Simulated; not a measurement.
# CaPb: a line through an energy map

One line of a two-coordinate grid on CaPb (P4/mmm, No. 123; 2 atoms in the cell): amplitude of mode 4 (114 cm⁻¹) is varied, at equal normal strain along x, y and z = −2.50 %.

Method: DFT PBE, scalar-relativistic, plane waves, PAW.

### Step 1. Starting point

It takes space group P4/mmm (No. 123, tetragonal). The conventional cell has a = 3.601 Å, b = 3.601 Å, c = 4.660 Å, α = 90.00°, β = 90.00°, γ = 90.00°. Ca (site symmetry 4/mmm) has 8 Pb at 3.45 Å and 4 Ca at 3.60 Å as nearest neighbours. Pb (site symmetry 4/mmm) is surrounded by 8 Ca at 3.45 Å and 4 Pb at 3.60 Å.

As a file:

```
CELL_PARAMETERS angstrom
3.60076 0.00000 0.00000
0.00000 3.60076 0.00000
0.00000 0.00000 4.66015
ATOMIC_POSITIONS crystal
Ca 0.00000 0.00000 0.00000
Pb 0.50000 0.50000 0.50000
```

It goes back to a database entry, which need not be the stable form.

It is the result of an earlier relaxation at this level (volume 30.21 Å³/atom; gap on the mesh: none (metal)).

### Step 2. Plan of the line

The energy is mapped over a normal mode and a strain (zone-centre modes of the cell shown) (x along [1 0 0], y along [0 1 0], z along [0 0 1] of the conventional cell).

First coordinate, amplitude of mode 4 (114 cm⁻¹), largest displacement in the unstrained cell: 9 values from −0.514 Å. Second coordinate, equal normal strain along x, y and z: 7 values from −2.50 %.

Nothing else is relaxed (the pattern is fixed in fractional coordinates). Energies count from the relaxed high-symmetry cell. Points are written as (first, second).

The modes come from a phonon run on the reference cell, made beforehand.

Displacement patterns for an amplitude of 1 (Å):

```
atom      x1     y1     z1
 Ca1   1.000  0.000  0.000
 Pb2  -0.193  0.000  0.000
```

### Step 3. The run at (−0.514 Å, −2.50 %)

input.yaml

```yaml
crystal:
  lattice:
    - [3.5107390718, 0.0, 0.0]
    - [0.0, 3.5107390718, 0.0]
    - [0.0, 0.0, 4.5436482916]
  atoms:
    - { symbol: Ca, position: [-0.1427477206, 0.0, 0.0] }
    - { symbol: Pb, position: [0.5276112121, 0.5, 0.5] }
basis:
  ecutwfc: 420
kpoints:
  mp_grid: { grid: [12, 12, 10] }
hamiltonian:
  xc: pbe
scf:
  occupations: { method: gaussian, width: 0.15 }
output:
  forces: true
  stress: true
  eigenvalues: true
```

Launch:

```console
$ dft run input.yaml --threads 1 --pin off --max-ram 2048MiB --backend cpu --events-out ev --progress --plain --runs-dir out
```

Log, shortened:

```text
Warning: RAYON_NUM_THREADS=1 ignored (pool sized by the plan → 1); use --threads N
[...]
Pseudopotentials: kind: paw
Pseudopotential: Ca, paw, valence charge 10, recommended cutoff 420 eV (normal), Ca.paw
Pseudopotential: Pb, paw, valence charge 14, recommended cutoff 420 eV (normal), Pb.paw
Functional definition: PBE
[...]
Crystal: 2 atoms, lattice volume = 56.002 Å³
Basis set: ecut = 420 eV, 1083 PW (Γ), exchange–correlation on 48×48×64 points (8 copies of the dense FFT grid, shifted against one another)
Bands: 16, of which v1, the nominal top of the filled ones, is band 12 counted from 1 (11 counted from 0)
Symmetry: 4 space group operations
Space group: Pmm2 (ITA 25), of the structure as read, at distance tolerance 3.8e-5 Å
k-points: 294 of 1440 (time reversal used)
[...]
SCF iter   1: F=—  HF=-13723.944908 eV  |F-HF|=—  |Δ(HF+E_count)|=         —  Δρ=1.33e-3  dr2=1.24e-3  ethr=1.77e-3  ⟨swp⟩=7.5  Hψ=30060  notcnv=0
[...]
SCF iter   6: F=-13723.945565 eV  HF=-13723.945565 eV  |F-HF|=3.90e-9  |Δ(HF+E_count)|=   7.64e-8  Δρ=4.78e-6  dr2=2.19e-8  ethr=4.17e-10  ⟨swp⟩=5.9  Hψ=23391  notcnv=0
[...]
SCF converged after 6 iterations
Free energy (F): -13723.945565 eV
[...]
E sigma→0 (E₀):  -13723.941621 eV
Entropy (-TS):   -0.007888 eV (-3.944 meV/atom)
Fermi energy:    10.069359 eV
[...]
--- Forces (eV/Å), atoms counted from 1 ---
  atom   1  Ca     1.09668145     0.00000000     0.00000000
  atom   2  Pb    -1.09666295     0.00000000     0.00000000
[...]
--- Stress (GPa, compression-positive) ---
        3.145978       0.000000       0.000000
        0.000000       5.373273       0.000000
        0.000000       0.000000       8.831014
  P = ⅓ Tr σ = 5.7834 GPa (57.834 kbar)
--- Band table (eV; the first three rows and the last of 294) ---
  k-point 0: bands = ["-31.2505", "-12.2946", "-12.2200", "-12.2005", "-6.7627", "-6.5872", "-6.5262", "-6.4927", "-6.4795", "-0.1029", "9.4707", "9.9331", "10.9979", "13.5092", "13.9738", "13.9771"]
[...]
```

Wall time 17 s (1 thread of Arm Neoverse V2, shared host); peak memory 0.53 GiB.

On the map this point reads 387 meV.

### Step 4. Grid point (−0.386 Å, −2.50 %)

Changes to input.yaml since step 3:

```diff
@@ -6,4 +6,4 @@
   atoms:
-    - { symbol: Ca, position: [-0.1427477206, 0.0, 0.0] }
-    - { symbol: Pb, position: [0.5276112121, 0.5, 0.5] }
+    - { symbol: Ca, position: [-0.1070607904, 0.0, 0.0] }
+    - { symbol: Pb, position: [0.5207084091, 0.5, 0.5] }
 basis:
```

Launch:

```console
$ dft run input.yaml --threads 1 --pin off --max-ram 2048MiB --backend cpu --events-out ev --progress --plain --runs-dir out
```

Log, shortened:

```text
Warning: RAYON_NUM_THREADS=1 ignored (pool sized by the plan → 1); use --threads N
[...]
[... 4 set-up lines as earlier in the session ...]
[...]
Crystal: 2 atoms, lattice volume = 56.002 Å³
Basis set: ecut = 420 eV, 1083 PW (Γ), exchange–correlation on 48×48×64 points (8 copies of the dense FFT grid, shifted against one another)
Bands: 16, of which v1, the nominal top of the filled ones, is band 12 counted from 1 (11 counted from 0)
[... 2 set-up lines as earlier in the session ...]
k-points: 294 of 1440 (time reversal used)
[...]
SCF iter   1: F=—  HF=-13724.091840 eV  |F-HF|=—  |Δ(HF+E_count)|=         —  Δρ=1.24e-3  dr2=1.02e-3  ethr=1.77e-3  ⟨swp⟩=7.5  Hψ=30035  notcnv=0
[...]
SCF iter   6: F=-13724.092507 eV  HF=-13724.092507 eV  |F-HF|=9.55e-10  |Δ(HF+E_count)|=   1.14e-7  Δρ=4.48e-6  dr2=1.11e-8  ethr=4.17e-10  ⟨swp⟩=5.9  Hψ=22945  notcnv=0
[...]
SCF converged after 6 iterations
Free energy (F): -13724.092507 eV
[...]
E sigma→0 (E₀):  -13724.088536 eV
Entropy (-TS):   -0.007941 eV (-3.971 meV/atom)
Fermi energy:    10.110808 eV
[...]
--- Forces (eV/Å), atoms counted from 1 ---
  atom   1  Ca     0.86254243     0.00000000     0.00000000
  atom   2  Pb    -0.86254066     0.00000000     0.00000000
[...]
--- Stress (GPa, compression-positive) ---
        3.141139       0.000000       0.000000
        0.000000       4.309984       0.000000
        0.000000       0.000000       6.506495
  P = ⅓ Tr σ = 4.6525 GPa (46.525 kbar)
--- Band table (eV; the first three rows and the last of 294) ---
  k-point 0: bands = ["-31.2768", "-12.3070", "-12.2364", "-12.2258", "-6.7247", "-6.5448", "-6.4742", "-6.4581", "-6.4472", "-0.0779", "9.4757", "10.0131", "11.0725", "13.5509", "13.9886", "13.9954"]
[...]
```

It took 17 s on 1 thread of Arm Neoverse V2, shared host; peak memory 0.53 GiB.

That is 241 meV from the zero.

### Step 5. The run at (−0.257 Å, −2.50 %)

Changes to input.yaml since step 4:

```diff
@@ -6,4 +6,4 @@
   atoms:
-    - { symbol: Ca, position: [-0.1070607904, 0.0, 0.0] }
-    - { symbol: Pb, position: [0.5207084091, 0.5, 0.5] }
+    - { symbol: Ca, position: [-0.0713738603, 0.0, 0.0] }
+    - { symbol: Pb, position: [0.513805606, 0.5, 0.5] }
 basis:
```

Launch:

```console
$ dft run input.yaml --threads 1 --pin off --max-ram 2048MiB --backend cpu --events-out ev --progress --plain --runs-dir out
```

Log, shortened:

```text
Warning: RAYON_NUM_THREADS=1 ignored (pool sized by the plan → 1); use --threads N
[...]
[... 4 set-up lines as earlier in the session ...]
[...]
Crystal: 2 atoms, lattice volume = 56.002 Å³
Basis set: ecut = 420 eV, 1083 PW (Γ), exchange–correlation on 48×48×64 points (8 copies of the dense FFT grid, shifted against one another)
Bands: 16, of which v1, the nominal top of the filled ones, is band 12 counted from 1 (11 counted from 0)
[... 2 set-up lines as earlier in the session ...]
k-points: 294 of 1440 (time reversal used)
[...]
SCF iter   1: F=—  HF=-13724.201373 eV  |F-HF|=—  |Δ(HF+E_count)|=         —  Δρ=1.26e-3  dr2=1.15e-3  ethr=1.77e-3  ⟨swp⟩=7.4  Hψ=29896  notcnv=0
[...]
SCF iter   6: F=-13724.201934 eV  HF=-13724.201934 eV  |F-HF|=5.94e-9  |Δ(HF+E_count)|=   1.92e-7  Δρ=5.87e-6  dr2=2.67e-8  ethr=4.17e-10  ⟨swp⟩=6.1  Hψ=23106  notcnv=0
[...]
SCF converged after 6 iterations
Free energy (F): -13724.201934 eV
[...]
E sigma→0 (E₀):  -13724.197985 eV
Entropy (-TS):   -0.007898 eV (-3.949 meV/atom)
Fermi energy:    10.146657 eV
[...]
--- Forces (eV/Å), atoms counted from 1 ---
  atom   1  Ca     0.59661363     0.00000000     0.00000000
  atom   2  Pb    -0.59660007     0.00000000     0.00000000
[...]
--- Stress (GPa, compression-positive) ---
        3.090747       0.000000       0.000000
        0.000000       3.567353       0.000000
        0.000000       0.000000       4.784049
  P = ⅓ Tr σ = 3.8140 GPa (38.140 kbar)
--- Band table (eV; the first three rows and the last of 294) ---
  k-point 0: bands = ["-31.2980", "-12.3176", "-12.2501", "-12.2454", "-6.6944", "-6.5109", "-6.4333", "-6.4299", "-6.4210", "-0.0584", "9.4845", "10.0794", "11.1704", "13.5935", "13.8819", "14.0153"]
[...]
```

Wall time 17 s (1 thread of Arm Neoverse V2, shared host); peak memory 0.54 GiB.

Energy on the map's scale: 131 meV.

### Step 6. Variant: scf.algorithm direct_min, dr2_threshold 1.0e-06

Changes to input.yaml since step 5:

```diff
@@ -16,5 +16,7 @@
   occupations: { method: gaussian, width: 0.15 }
+  algorithm: direct_min
+  convergence: { dr2_threshold: 1.0e-06 }
 output:
   forces: true
+  eigenvalues: true
   stress: true
-  eigenvalues: true
```

Launch:

```console
$ dft run input.yaml --threads 1 --pin off --max-ram 2048MiB --backend cpu --events-out ev --progress --plain --runs-dir out
```

Log, shortened:

```text
Warning: scf.convergence.dr2_threshold = 1e-6 eV is looser than this run's default, which is 1e-7 eV or tighter. The error in the forces grows as the threshold's square root, so leave the key out unless less accurate forces are enough
Warning: output.stress: scf.convergence.dr2_threshold = 1e-6 eV is looser than the 2e-10 eV advised for a printed stress (1e-10 eV for each atom of the cell: 2). What an SCF threshold leaves in a stress goes as its square root, and in the free energy as the threshold itself, and one [...]
Warning: RAYON_NUM_THREADS=1 ignored (pool sized by the plan → 1); use --threads N
[...]
[... 4 set-up lines as earlier in the session ...]
[...]
Crystal: 2 atoms, lattice volume = 56.002 Å³
Basis set: ecut = 420 eV, 1083 PW (Γ), exchange–correlation on 48×48×64 points (8 copies of the dense FFT grid, shifted against one another)
Bands: 16, of which v1, the nominal top of the filled ones, is band 12 counted from 1 (11 counted from 0)
[...]
SCF iter   1: F=—  HF=-13724.201151 eV  |F-HF|=—  |Δ(HF+E_count)|=         —  Δρ=1.24e-3  dr2=1.10e-3  ethr=1.77e-3  ⟨swp⟩=13.6  Hψ=26334  notcnv=1
[...]
SCF iter   4: F=-13724.201934 eV  HF=-13724.201934 eV  |F-HF|=7.98e-8  |Δ(HF+E_count)|=   4.01e-6  Δρ=1.35e-5  dr2=1.08e-7  ethr=2.32e-8  ⟨swp⟩=2.3  Hψ=8373  notcnv=0  defer=3
[...]
SCF converged after 4 iterations
Stability not checked: this state was not tested for a lower state beside it, because a direct minimisation reached the state, and no test of it is asked (direct_minimisation; see scf.lower_state_search)
Free energy (F): -13724.201934 eV
[...]
E sigma→0 (E₀):  -13724.197985 eV
Entropy (-TS):   -0.007898 eV (-3.949 meV/atom)
Fermi energy:    10.146615 eV
[...]
--- Forces (eV/Å), atoms counted from 1 ---
  atom   1  Ca     0.59651012     0.00000000     0.00000000
  atom   2  Pb    -0.59683265     0.00000000     0.00000000
[...]
--- Stress (GPa, compression-positive) ---
        3.091562       0.000000       0.000000
        0.000000       3.567747       0.000000
        0.000000       0.000000       4.783972
  P = ⅓ Tr σ = 3.8144 GPa (38.144 kbar)
--- Band table (eV; the first three rows and the last of 294) ---
  k-point 0: bands = ["-31.2979", "-12.3176", "-12.2499", "-12.2453", "-6.6947", "-6.5111", "-6.4335", "-6.4302", "-6.4212", "-0.0586", "9.4845", "10.0795", "11.1706", "13.5933", "13.8818", "14.0154"]
[...]
```

Wall time 34 s (1 thread of Arm Neoverse V2, shared host); peak memory 0.76 GiB.

```
    run     ending  energy change  pressure (GPa)  gap (eV)  force (eV/Å)  cycles  time
 step 5  converged              0             3.8      0.00          0.60       6  17 s
variant  converged   0.0 meV/atom             3.8      0.00          0.60       4  34 s
```

The changed solver and convergence setting doesn't alter the result here (within 0.5 meV/atom). Cost: 4 SCF cycles against 6, 34 s against 17 s.

### Step 7. The run at (−0.129 Å, −2.50 %)

Changes to input.yaml since step 5:

```diff
@@ -6,4 +6,4 @@
   atoms:
-    - { symbol: Ca, position: [-0.0713738603, 0.0, 0.0] }
-    - { symbol: Pb, position: [0.513805606, 0.5, 0.5] }
+    - { symbol: Ca, position: [-0.0356869301, 0.0, 0.0] }
+    - { symbol: Pb, position: [0.506902803, 0.5, 0.5] }
 basis:
```

Launch:

```console
$ dft run input.yaml --threads 1 --pin off --max-ram 2048MiB --backend cpu --events-out ev --progress --plain --runs-dir out
```

Log, shortened:

```text
Warning: RAYON_NUM_THREADS=1 ignored (pool sized by the plan → 1); use --threads N
[...]
[... 4 set-up lines as earlier in the session ...]
[...]
Crystal: 2 atoms, lattice volume = 56.002 Å³
Basis set: ecut = 420 eV, 1083 PW (Γ), exchange–correlation on 48×48×64 points (8 copies of the dense FFT grid, shifted against one another)
Bands: 16, of which v1, the nominal top of the filled ones, is band 12 counted from 1 (11 counted from 0)
[... 2 set-up lines as earlier in the session ...]
k-points: 294 of 1440 (time reversal used)
[...]
SCF iter   1: F=—  HF=-13724.269294 eV  |F-HF|=—  |Δ(HF+E_count)|=         —  Δρ=1.31e-3  dr2=1.41e-3  ethr=1.77e-3  ⟨swp⟩=7.4  Hψ=29667  notcnv=0
[...]
SCF iter   6: F=-13724.269693 eV  HF=-13724.269693 eV  |F-HF|=1.13e-8  |Δ(HF+E_count)|=   2.63e-7  Δρ=6.70e-6  dr2=3.53e-8  ethr=4.17e-10  ⟨swp⟩=6.2  Hψ=23243  notcnv=0
[...]
SCF converged after 6 iterations
Free energy (F): -13724.269693 eV
[...]
E sigma→0 (E₀):  -13724.265929 eV
Entropy (-TS):   -0.007527 eV (-3.764 meV/atom)
Fermi energy:    10.171257 eV
[...]
--- Forces (eV/Å), atoms counted from 1 ---
  atom   1  Ca     0.30623947     0.00000000     0.00000000
  atom   2  Pb    -0.30622921     0.00000000     0.00000000
[...]
--- Stress (GPa, compression-positive) ---
        3.027653       0.000000       0.000000
        0.000000       3.138081       0.000000
        0.000000       0.000000       3.727584
  P = ⅓ Tr σ = 3.2978 GPa (32.978 kbar)
--- Band table (eV; the first three rows and the last of 294) ---
  k-point 0: bands = ["-31.3116", "-12.3248", "-12.2590", "-12.2578", "-6.6749", "-6.4889", "-6.4116", "-6.4070", "-6.4039", "-0.0461", "9.4923", "10.1219", "11.2614", "13.6259", "13.7165", "14.0293"]
[...]
```

It took 17 s on 1 thread of Arm Neoverse V2, shared host; peak memory 0.53 GiB.

On the map this point reads 63 meV.

### Step 8. Again, with mixing.algorithm broyden, mixing.beta 0.3, mixing.ndim 2

Changes to input.yaml since step 7:

```diff
@@ -16,5 +16,6 @@
   occupations: { method: gaussian, width: 0.15 }
+  mixing: { algorithm: broyden, beta: 0.3, ndim: 2 }
 output:
   forces: true
+  eigenvalues: true
   stress: true
-  eigenvalues: true
```

Launch:

```console
$ dft run input.yaml --threads 1 --pin off --max-ram 2048MiB --backend cpu --events-out ev --progress --plain --runs-dir out
```

Log, shortened:

```text
Warning: RAYON_NUM_THREADS=1 ignored (pool sized by the plan → 1); use --threads N
[...]
[... 4 set-up lines as earlier in the session ...]
[...]
Crystal: 2 atoms, lattice volume = 56.002 Å³
Basis set: ecut = 420 eV, 1083 PW (Γ), exchange–correlation on 48×48×64 points (8 copies of the dense FFT grid, shifted against one another)
Bands: 16, of which v1, the nominal top of the filled ones, is band 12 counted from 1 (11 counted from 0)
[... 2 set-up lines as earlier in the session ...]
k-points: 294 of 1440 (time reversal used)
[...]
SCF converged after 9 iterations
Stability not checked: this state was not tested for a lower state beside it, because the mixer in use, unlike msr1, does not test its closes by its own steps (another_mixer; see scf.mixing.algorithm and scf.lower_state_search)
Free energy (F): -13724.269693 eV
[...]
E sigma→0 (E₀):  -13724.265929 eV
Entropy (-TS):   -0.007527 eV (-3.764 meV/atom)
Fermi energy:    10.171251 eV
[...]
--- Forces (eV/Å), atoms counted from 1 ---
  atom   1  Ca     0.30622389     0.00000000     0.00000000
  atom   2  Pb    -0.30621480     0.00000000     0.00000000
[...]
--- Stress (GPa, compression-positive) ---
        3.027707       0.000000       0.000000
        0.000000       3.138151       0.000000
        0.000000       0.000000       3.727671
  P = ⅓ Tr σ = 3.2978 GPa (32.978 kbar)
--- Band table (eV; the first three rows and the last of 294) ---
  k-point 0: bands = ["-31.3116", "-12.3248", "-12.2591", "-12.2579", "-6.6749", "-6.4889", "-6.4116", "-6.4070", "-6.4039", "-0.0461", "9.4923", "10.1219", "11.2613", "13.6259", "13.7165", "14.0297"]
[...]
```

It took 19 s on 1 thread of Arm Neoverse V2, shared host; peak memory 0.53 GiB.

```
    run     ending  energy change  pressure (GPa)  gap (eV)  force (eV/Å)  cycles  time
 step 7  converged              0             3.3      0.00          0.31       6  17 s
variant  converged   0.0 meV/atom             3.3      0.00          0.31       9  19 s
```

With the changed mixing the energy agrees within 0.5 meV/atom. Cost: 9 SCF cycles against 6.

### Step 9. Grid point (0.000 Å, −2.50 %)

Changes to input.yaml since step 7:

```diff
@@ -6,4 +6,4 @@
   atoms:
-    - { symbol: Ca, position: [-0.0356869301, 0.0, 0.0] }
-    - { symbol: Pb, position: [0.506902803, 0.5, 0.5] }
+    - { symbol: Ca, position: [0.0, 0.0, 0.0] }
+    - { symbol: Pb, position: [0.5, 0.5, 0.5] }
 basis:
```

Launch:

```console
$ dft run input.yaml --threads 1 --pin off --max-ram 2048MiB --backend cpu --events-out ev --progress --plain --runs-dir out
```

Log, shortened:

```text
Warning: RAYON_NUM_THREADS=1 ignored (pool sized by the plan → 1); use --threads N
[...]
[... 4 set-up lines as earlier in the session ...]
[...]
Crystal: 2 atoms, lattice volume = 56.002 Å³
Basis set: ecut = 420 eV, 1083 PW (Γ), exchange–correlation on 48×48×64 points (8 copies of the dense FFT grid, shifted against one another)
Bands: 16, of which v1, the nominal top of the filled ones, is band 12 counted from 1 (11 counted from 0)
Symmetry: 16 space group operations
Space group: P4/mmm (ITA 123), of the structure as read, at distance tolerance 3.8e-5 Å
k-points: 168 of 1440
[...]
SCF iter   1: F=—  HF=-13724.292400 eV  |F-HF|=—  |Δ(HF+E_count)|=         —  Δρ=1.34e-3  dr2=1.53e-3  ethr=1.77e-3  ⟨swp⟩=7.2  Hψ=16635  notcnv=0
[...]
SCF iter   6: F=-13724.292701 eV  HF=-13724.292702 eV  |F-HF|=1.34e-8  |Δ(HF+E_count)|=   2.94e-7  Δρ=7.15e-6  dr2=3.77e-8  ethr=4.17e-10  ⟨swp⟩=6.3  Hψ=13304  notcnv=0
[...]
SCF converged after 6 iterations
Free energy (F): -13724.292701 eV
[...]
E sigma→0 (E₀):  -13724.289064 eV
Entropy (-TS):   -0.007274 eV (-3.637 meV/atom)
Fermi energy:    10.180084 eV
[...]
--- Forces (eV/Å), atoms counted from 1 ---
  atom   1  Ca    -0.00000000     0.00000000     0.00000000
  atom   2  Pb     0.00000000    -0.00000000     0.00000000
[...]
--- Stress (GPa, compression-positive) ---
        2.998776       0.000000       0.000000
        0.000000       2.998776       0.000000
        0.000000       0.000000       3.371993
  P = ⅓ Tr σ = 3.1232 GPa (31.232 kbar)
--- Band table (eV; the first three rows and the last of 168) ---
  k-point 0: bands = ["-31.3163", "-12.3272", "-12.2621", "-12.2621", "-6.6682", "-6.4813", "-6.4053", "-6.3980", "-6.3980", "-0.0419", "9.4953", "10.1364", "11.2999", "13.6380", "13.6381", "14.0344"]
[...]
```

It took 5.4 s on 1 thread of Arm Neoverse V2, shared host; peak memory 0.4 GiB.

On the map this point reads 40 meV.

### Step 10. Results

| amplitude of mode 4 (114 cm⁻¹), largest displacement in the unstrained cell (Å) | step | energy (meV) | slope (meV per Å) | pressure (GPa) | largest force on an atom (eV/Å) |
| --- | --- | --- | --- | --- | --- |
| −0.514 | 3 | 387 | −1276 | 5.78 | 1.10 |
| −0.386 | 4 | 241 | −1004 | 4.65 | 0.86 |
| −0.257 | 5 | 131 | −694 | 3.81 | 0.60 |
| −0.129 | 7 | 63 | −356 | 3.30 | 0.31 |
| 0.000 | 9 | 40 | 0 | 3.12 | 0.00 |
| 0.129 | – | 63 | 356 | 3.30 | 0.31 |
| 0.257 | – | 131 | 694 | 3.81 | 0.60 |
| 0.386 | – | 241 | 1004 | 4.65 | 0.86 |
| 0.514 | – | 387 | 1276 | 5.78 | 1.10 |

Energies count from the relaxed high-symmetry cell. Rows without a step come from runs not printed here or follow by symmetry. Slopes come from the forces and the stress, not from differences of energies.

```
                                                                                       run       outcome
         step 6, run with scf.algorithm direct_min, dr2_threshold 1.0e-06 (against step 5)  0.0 meV/atom
step 8, run with mixing.algorithm broyden, mixing.beta 0.3, mixing.ndim 2 (against step 7)  0.0 meV/atom
```

Along the line the energy is lowest at 0.000 Å, 40 meV from the zero. Energies and slopes round the minimum, fitted together, put the minimum at 0.0000 Å, with a curvature of about 2800 meV per Å². The highest point, at −0.514 Å, lies 347 meV above the lowest. This is one cut through a surface in two coordinates; the map's lowest point lies off it. Spin-orbit coupling is left out, which matters for the bands of Pb.
